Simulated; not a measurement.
# YTiO3: a trial structure relaxed

Aim: relax YTiO3 from this start, structure listed in a database for this formula (P6_3/mmc, No. 194), and see where it ends.

Computed with an electronic-structure code (DFT r2SCAN, scalar-relativistic, plane waves, PAW, unless a step's input says otherwise).

1 further run of the same task is left out (it didn't finish).

### Step 1. The structure to begin with

Symmetry: P6_3/mmc, No. 194, hexagonal system. The conventional cell has a = 3.522 Å, b = 3.522 Å, c = 12.111 Å, α = 90.00°, β = 90.00°, γ = 120.00°. Y (site symmetry -3m) is surrounded by 6 O at 2.28 Å. Around Ti (site symmetry -6m2) lie 5 O at 1.99 to 2.03 Å. O (site symmetry 3m) is surrounded by 1 Ti at 1.99 Å and 3 Y at 2.28 Å. O (site symmetry -6m2) is surrounded by 3 Ti at 2.03 Å.

Coordinates:

```xyz
10
Lattice="3.5220 0.0000 0.0000 -1.7610 3.0501 0.0000 0.0000 0.0000 12.1108" Properties=species:S:1:pos:R:3 pbc="T T T"
Y     0.0000    0.0000    0.0000
Y     0.0000    0.0000    6.0554
Ti    0.0000    2.0334    3.0277
Ti    1.7610    1.0167    9.0831
O     1.7610    1.0167   11.0720
O     0.0000    2.0334    5.0166
O     0.0000    2.0334    1.0389
O     1.7610    1.0167    7.0943
O     0.0000    0.0000    9.0831
O     0.0000    0.0000    3.0277
```

### Step 2. Quick check of gap, pressure and forces

input.yaml

```yaml
crystal:
  lattice:
    - [3.5219600731, 0.0, 0.0]
    - [-1.7609800366, 3.0501068944, 0.0]
    - [0.0, 0.0, 12.110846]
  atoms:
    - { symbol: "Y", position: [0.0, 0.0, 0.0] }
    - { symbol: "Y", position: [0.0, 0.0, 0.5] }
    - { symbol: Ti, position: [0.33333333, 0.66666667, 0.25], spin: 1.0 }
    - { symbol: Ti, position: [0.66666667, 0.33333333, 0.75], spin: 1.0 }
    - { symbol: O, position: [0.66666667, 0.33333333, 0.91422] }
    - { symbol: O, position: [0.33333333, 0.66666667, 0.41422] }
    - { symbol: O, position: [0.33333333, 0.66666667, 0.08578] }
    - { symbol: O, position: [0.66666667, 0.33333333, 0.58578] }
    - { symbol: O, position: [0.0, 0.0, 0.75] }
    - { symbol: O, position: [0.0, 0.0, 0.25] }
basis:
  ecutwfc: 500
kpoints:
  mp_grid: { grid: [6, 6, 2] }
hamiltonian:
  xc: r2scan
scf:
  occupations: { method: gaussian, width: 0.1 }
  lower_state_search: "off"
output:
  forces: true
  stress: true
  eigenvalues: true
  populations: true
magnetization:
  spin_polarized: true
```

On the command line:

```console
$ dft run input.yaml --threads 1 --pin off --max-ram 2560MiB --backend cpu --events-out ev --progress --plain --runs-dir out
```

Output, shortened:

```text
Warning: RAYON_NUM_THREADS=1 ignored (pool sized by the plan → 1); use --threads N
[...]
Pseudopotentials: kind: paw
Pseudopotential: Y, paw, valence charge 11, recommended cutoff 500 eV (meta_gga), Y.paw
Pseudopotential: Ti, paw, valence charge 12, recommended cutoff 500 eV (meta_gga), Ti.paw
Pseudopotential: O, paw, valence charge 6, recommended cutoff 500 eV (meta_gga), O.paw
Functional definition: r2SCAN
[...]
Crystal: 10 atoms, lattice volume = 130.099 Å³
Basis set: ecut = 500 eV, 3261 PW (Γ), exchange–correlation on 108×108×360 points (64 copies of the dense FFT grid, shifted against one another)
Bands: 52, of which v1, the nominal top of the filled ones, is band 41 counted from 1 (40 counted from 0)
Symmetry: 24 space group operations
Space group: P63/mmc (ITA 194), of the structure as read, at distance tolerance 5.1e-5 Å
Magnetic group: BNS 194.263 (UNI 1493), of the structure as read, at distance tolerance 5.1e-5 Å
k-points: 14 of 72
[...]
Starting moments: Σ|m| = 2 μB on 2 of 10 sites
[...]
SCF iter   1: F=-16157.370609 eV  HF=-16158.541197 eV  |F-HF|=1.17e0  |Δ(HF+E_count)|=         —  Δρ=2.98e-2 (↑2.63e-2 ↓2.98e-2)  dr2=4.56e0  dr2_τ=1.74e-1  dr2_m=9.77e-2  M=1.778 μB ∫|m|=1.962 μB  β_m=0.30  ethr=3.10e-3  ⟨swp⟩=4.8  Hψ=5603  notcnv=0
[...]
spin=Collinear: Kerker preconditioning applied to the charge; magnetization (m = ρ↑ − ρ↓) channel mixes plain (no charge-response kernel on spin).
[...]
SCF converged after 20 iterations
Magnetization: 1.7101 μB (41.8550 up, 40.1450 down)
Absolute magnetization: 1.9011 μB (∫|ρ↑−ρ↓|, with the PAW one-centre terms)
Spin contamination: 0.0112 ħ² per cell (⟨S²⟩ above its minimum at these occupations)
[...]
Free energy (F): -16158.796210 eV
[...]
E sigma→0 (E₀):  -16158.781009 eV
Entropy (-TS):   -0.030403 eV (-3.040 meV/atom)
Fermi energy:    12.260705 eV
[...]
--- Forces (eV/Å), atoms counted from 1 ---
  atom   1  Y     -0.00000000     0.00000000     0.00000000
  atom   2  Y     -0.00000000     0.00000000     0.00000000
  atom   3  Ti    -0.00000000     0.00000000     0.00000000
  atom   4  Ti     0.00000000    -0.00000000    -0.00000000
  atom   5  O      0.00000000    -0.00000000     0.22077289
  atom   6  O      0.00000000     0.00000000     0.22077289
  atom   7  O     -0.00000000     0.00000000    -0.22077289
  atom   8  O     -0.00000000    -0.00000000    -0.22077289
[...]
--- Stress (GPa, compression-positive) ---
       -4.232537      -0.000000      -0.000000
       -0.000000      -4.232537       0.000000
       -0.000000       0.000000      -1.441620
  P = ⅓ Tr σ = -3.3022 GPa (-33.022 kbar)
--- Band table (eV; the first three rows and the last of 28) ---
[...]
--- Löwdin populations: 10 sites ---
  site symbol       q [e]    m [muB]
     0      Y      9.8140     0.0117
     1      Y      9.8140     0.0117
     2     Ti     10.7669     0.8700
     3     Ti     10.7669     0.8700
     4      O      6.7522     0.0013
     5      O      6.7522     0.0013
     6      O      6.7522     0.0013
     7      O      6.7522     0.0013
     8      O      6.7540    -0.0487
     9      O      6.7540    -0.0487
  spilling = 0.003920 (of n_electrons = 82.000000)
```

Wall time 68 s (1 thread of Arm Neoverse V1, shared host); peak memory 0.79 GiB.

Per atom:

```
atom  moment in the atom's sphere (μB)  Löwdin electrons
  Y1                              0.01              9.81
  Y2                              0.01              9.81
 Ti3                              0.57             10.77
 Ti4                              0.57             10.77
  O5                              0.01              6.75
  O6                              0.01              6.75
  O7                              0.01              6.75
  O8                              0.01              6.75
  O9                             -0.03              6.75
 O10                             -0.03              6.75
```

The Löwdin counts miss 0.32 of the 82 electrons, which the atomic orbitals do not span, so they are no charges.

The probe gives pressure -3.3 GPa, largest force 0.22 eV/Å, gap on this mesh none (metal). By this gap the next run takes a mesh of 12×12×4.

(Continued in part 2 of 2.)
